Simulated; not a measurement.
**In: response to strain**

In is deformed so: xy engineering shear strain of -1 %. What stress and forces result, by LAPW, PAW and all-electron datasets made for the crystal?

Program: an electronic-structure code. Level of theory: DFT PBE, scalar-relativistic. These are calculated values, not measurements.

## Step 1: Starting point

The structure is tetragonal, space group I4/mmm (No. 139). The conventional cell has a = 3.252 Å, b = 3.252 Å, c = 4.948 Å, α = 90.00°, β = 90.00°, γ = 90.00°. Around In (site symmetry 4/mmm) lie 12 In at 3.25 to 3.38 Å.

Structure file:

```cif
data_structure
_symmetry_space_group_name_H-M 'I4/mmm'
_symmetry_Int_Tables_number 139
_cell_length_a 3.2523
_cell_length_b 3.2523
_cell_length_c 4.9479
_cell_angle_alpha 90.000
_cell_angle_beta 90.000
_cell_angle_gamma 90.000
_cell_volume 52.34
loop_
_atom_site_label
_atom_site_type_symbol
_atom_site_symmetry_multiplicity
_atom_site_Wyckoff_symbol
_atom_site_fract_x
_atom_site_fract_y
_atom_site_fract_z
_atom_site_occupancy
In1 In 2 a 0.00000 0.00000 0.00000 1
```

The file gives the conventional cell by its symmetry; the runs use the cell typed in the input.

## Step 2: After the deformation

Space group I4/mmm before, Fmmm after.

## Step 3: Full-potential LAPW

File input.yaml:

```yaml
crystal:
  lattice:
    - [-1.63428075, 1.63428075, 2.47395]
    - [1.63428075, -1.63428075, 2.47395]
    - [1.61801925, 1.61801925, -2.47395]
  atoms:
    - { symbol: In, position: [0.0, 0.0, 0.0] }
kpoints:
  mp_grid: { grid: [14, 14, 14] }
scf:
  occupations: { method: fermi_dirac, width: 0.05 }
hamiltonian:
  xc: pbe
  pseudopotentials: { kind: all_electron, lapw: { basis_error: 0.0005 } }
output:
  forces: true
  stress: true
  eigenvalues: true
```

Started as:

```
$ dft run input.yaml --threads 1 --pin off --max-ram 2048MiB --backend cpu --events-out ev --progress --plain --runs-dir out
```

Output (excerpt; [...] marks lines left out):

```text
LAPW: plane waves up to 7.121 Å⁻¹, error target 5.0e-4 eV per atom; small_component_spin mean_spin; In in spheres of 1.626 Å, 21 of its electrons in bands, Dirac shells []
[...]
Pseudopotentials: kind: all_electron
Pseudopotential: In, LAPW, valence charge 21, Koelling and Harmon's equation, gaussian nucleus
Functional definition: PBE
[...]
Crystal: 1 atoms, lattice volume = 26.167 Å³
Basis set: ecut = 193.20309242846596 eV, 169 PW (Γ), FFT grids on a1+a3, a2+a3, a3, exchange–correlation at level 2
Bands: 15, of which v1, the nominal top of the filled ones, is band 11 counted from 1 (10 counted from 0)
Symmetry: 8 space group operations
Space group: Fmmm (ITA 69), of the structure as read, at distance tolerance 3.0e-5 Å
k-points: 428 of 2744
[...]
SCF iter   1: F=—  HF=-160045.996638 eV  |F-HF|=—  |Δ(HF+E_count)|=         —  Δρ=6.26e-3  dr2=7.31e-3  ethr=3.45e-5  ⟨swp⟩=3.6  Hψ=46482  notcnv=0
[...]
SCF iter   7: F=-160045.968723 eV  HF=-160045.968723 eV  |F-HF|=9.75e-9  |Δ(HF+E_count)|=   1.15e-7  Δρ=1.43e-5  dr2=7.06e-8  ethr=3.46e-9  ⟨swp⟩=2.0  Hψ=18262  notcnv=0
[...]
SCF converged after 7 iterations
Free energy (F): -160045.968723 eV
[...]
E sigma→0 (E₀):  -160045.967044 eV
Entropy (-TS):   -0.003358 eV (-3.358 meV/atom)
Fermi energy:    13.580764 eV
[...]
--- Forces (eV/Å), atoms counted from 1 ---
  atom   1  In    -0.00000000     0.00000000     0.00000000
[...]
--- Stress (GPa, compression-positive) ---
        1.847917       0.033831       0.000000
        0.033831       1.847917       0.000000
        0.000000       0.000000       2.084225
  P = ⅓ Tr σ = 1.9267 GPa (19.267 kbar)
--- Band table (eV; the first three rows and the last of 428) ---
  k-point 0: bands = ["-101.9204", "-60.4027", "-60.3943", "-60.3936", "-1.1700", "-1.0712", "-1.0598", "-0.9845", "-0.8804", "3.9958", "24.0658", "24.0922", "24.2507", "25.1013", "27.4780"]
[...]
```

Wall time 19 s (1 thread of Intel Xeon 6975P-C (Granite Rapids), shared host); peak memory 0.56 GiB.

Read from it: pressure 1.93 GPa; no gap.

## Step 4: PAW on the default files

Changes to input.yaml since step 3:

```diff
@@ -13,3 +13,3 @@
   xc: pbe
-  pseudopotentials: { kind: all_electron, lapw: { basis_error: 0.0005 } }
+  pseudopotentials: { kind: paw }
 output:
@@ -18 +18,2 @@
   eigenvalues: true
+  efg: { contact_densities: true }
```

Started as:

```
$ dft run input.yaml --threads 1 --pin off --max-ram 2048MiB --backend cpu --events-out ev --progress --plain --runs-dir out
```

Output (excerpt; [...] marks lines left out):

```text
In: output.efg is read without spin–orbit coupling, which moves field gradients at and beside such atoms by some per cent and up to a factor of two; PAW files take it under magnetization.noncollinear and magnetization.spin_orbit
[...]
Pseudopotentials: kind: paw
Pseudopotential: In, paw, valence charge 13, recommended cutoff 420 eV (normal)
Functional definition: PBE
[...]
Crystal: 1 atoms, lattice volume = 26.167 Å³
Basis set: ecut = 420 eV, 525 PW (Γ), exchange–correlation on 48×48×48 points (8 copies of the dense FFT grid, shifted against one another)
Bands: 11, of which v1, the nominal top of the filled ones, is band 7 counted from 1 (6 counted from 0)
Symmetry: 8 space group operations
Space group: Fmmm (ITA 69), of the structure as read, at distance tolerance 3.0e-5 Å
k-points: 428 of 2744
[...]
SCF converged after 7 iterations
Free energy (F): -5597.841548 eV
[...]
E sigma→0 (E₀):  -5597.839869 eV
Entropy (-TS):   -0.003358 eV (-3.358 meV/atom)
Fermi energy:    10.297494 eV
[...]
--- Forces (eV/Å), atoms counted from 1 ---
  atom   1  In     0.00000000     0.00000000     0.00000000
[...]
--- Stress (GPa, compression-positive) ---
        1.846796       0.033974       0.000000
        0.033974       1.846796       0.000000
        0.000000       0.000000       2.082296
  P = ⅓ Tr σ = 1.9253 GPa (19.253 kbar)
--- PAW observables at the nuclei: V_zz in 10²¹ V/m², potentials from the cell's mean, atoms counted from 1 ---
  atom   1  In V_zz =    +2.177819   η = 0.1359   by run symmetry: allowed
            electrostatic potential = -7940.378183 V   contact ρ = 1133079.118370 e/Å³
--- Band table (eV; the first three rows and the last of 428) ---
  k-point 0: bands = ["-4.4521", "-4.3539", "-4.3425", "-4.2673", "-4.1623", "0.7126", "20.7829", "20.8094", "20.9674", "21.8220", "24.1928"]
[...]
```

Wall time 4.3 s (1 thread of Intel Xeon 6975P-C (Granite Rapids), shared host); peak memory 0.49 GiB.

Read from it: pressure 1.93 GPa; no gap; Vzz In 2.18 (η = 0.14) (10²¹ V/m²).

## Step 5: All-electron PAW on datasets made for the crystal

Changes to input.yaml since step 4:

```diff
@@ -13,3 +13,3 @@
   xc: pbe
-  pseudopotentials: { kind: paw }
+  pseudopotentials: { kind: all_electron, datasets: crystal }
 output:
```

Started as:

```
$ dft run input.yaml --threads 1 --pin off --max-ram 2048MiB --backend cpu --events-out ev --progress --plain --runs-dir out
```

Output (excerpt; [...] marks lines left out):

```text
[...]
In: output.efg is read without spin–orbit coupling, which moves field gradients at and beside such atoms by some per cent and up to a factor of two; PAW files take it under magnetization.noncollinear and magnetization.spin_orbit
[...]
Pseudopotentials: kind: all_electron
Pseudopotential: In, paw, valence charge 13, recommended cutoff 260 eV (normal), Koelling and Harmon's equation, gaussian nucleus
Functional definition: PBE
[...]
Crystal: 1 atoms, lattice volume = 26.167 Å³
Basis set: ecut = 260 eV, 267 PW (Γ), exchange–correlation on 36×36×36 points (8 copies of the dense FFT grid, shifted against one another)
Bands: 11, of which v1, the nominal top of the filled ones, is band 7 counted from 1 (6 counted from 0)
Symmetry: 8 space group operations
Space group: Fmmm (ITA 69), of the structure as read, at distance tolerance 3.0e-5 Å
k-points: 428 of 2744
[...]
In the spheres:  the bands' charges fall short by 2.5e-6 e at most (sound up to 1e-3)
Fermi energy:    13.580711 eV
[...]
  The terms above E_closure are by the made datasets' own strengths, without shells solved beside the bands.
--- Forces (eV/Å), atoms counted from 1 ---
  atom   1  In    -0.00000000    -0.00000000     0.00000000
[...]
--- Stress (GPa, compression-positive) ---
        1.847101       0.033851      -0.000000
        0.033851       1.847101       0.000000
        0.000000       0.000000       2.083351
  P = ⅓ Tr σ = 1.9259 GPa (19.259 kbar)
--- PAW observables at the nuclei: V_zz in 10²¹ V/m², potentials from the cell's mean, atoms counted from 1 ---
  atom   1  In V_zz =    +2.190035   η = 0.1362   by run symmetry: allowed
            electrostatic potential = -7940.331551 V   contact ρ = 1133020.210184 e/Å³
--- Band table (eV; the first three rows and the last of 428) ---
  k-point 0: bands = ["-1.1702", "-1.0712", "-1.0598", "-0.9843", "-0.8805", "3.9958", "24.0657", "24.0921", "24.2508"]
[...]
```

It took 13 s on 1 thread of Intel Xeon 6975P-C (Granite Rapids), shared host; peak memory 0.57 GiB.

Result: pressure 1.93 GPa; no gap; Vzz In 2.19 (η = 0.14) (10²¹ V/m²).

## Step 6: Stress and forces compared

Stress (GPa, compression positive):

```
          method    xx    yy    zz    yz    xz    xy
            LAPW  1.85  1.85  2.08  0.00  0.00  0.03
             PAW  1.85  1.85  2.08  0.00  0.00  0.03
crystal datasets  1.85  1.85  2.08  0.00  0.00  0.03
```

| method | pressure (GPa) | Vzz In (10²¹ V/m²) | SCF cycles, by the record's count | time |
| --- | --- | --- | --- | --- |
| LAPW | 1.93 | – | 7 | 19 s |
| PAW | 1.93 | 2.18 | 7 | 4.3 s |
| crystal datasets | 1.93 | 2.19 | 7 | 13 s |

## Step 7: What came out

| quantity | value |
| --- | --- |
| pressure | LAPW 1.93, PAW 1.93, crystal datasets 1.93 GPa |
| largest shear or deviatoric stress (LAPW) | 0.16 GPa |

The largest part of the stress beyond the pressure is 0.16 GPa in size, in the zz component. No run of the undeformed cell stands beside it, so pressure and stress hold what the given cell had before the change, as far as its symmetry allows. PAW: stress within 0.01 GPa of LAPW. Crystal datasets: stress within 0.01 GPa of LAPW.
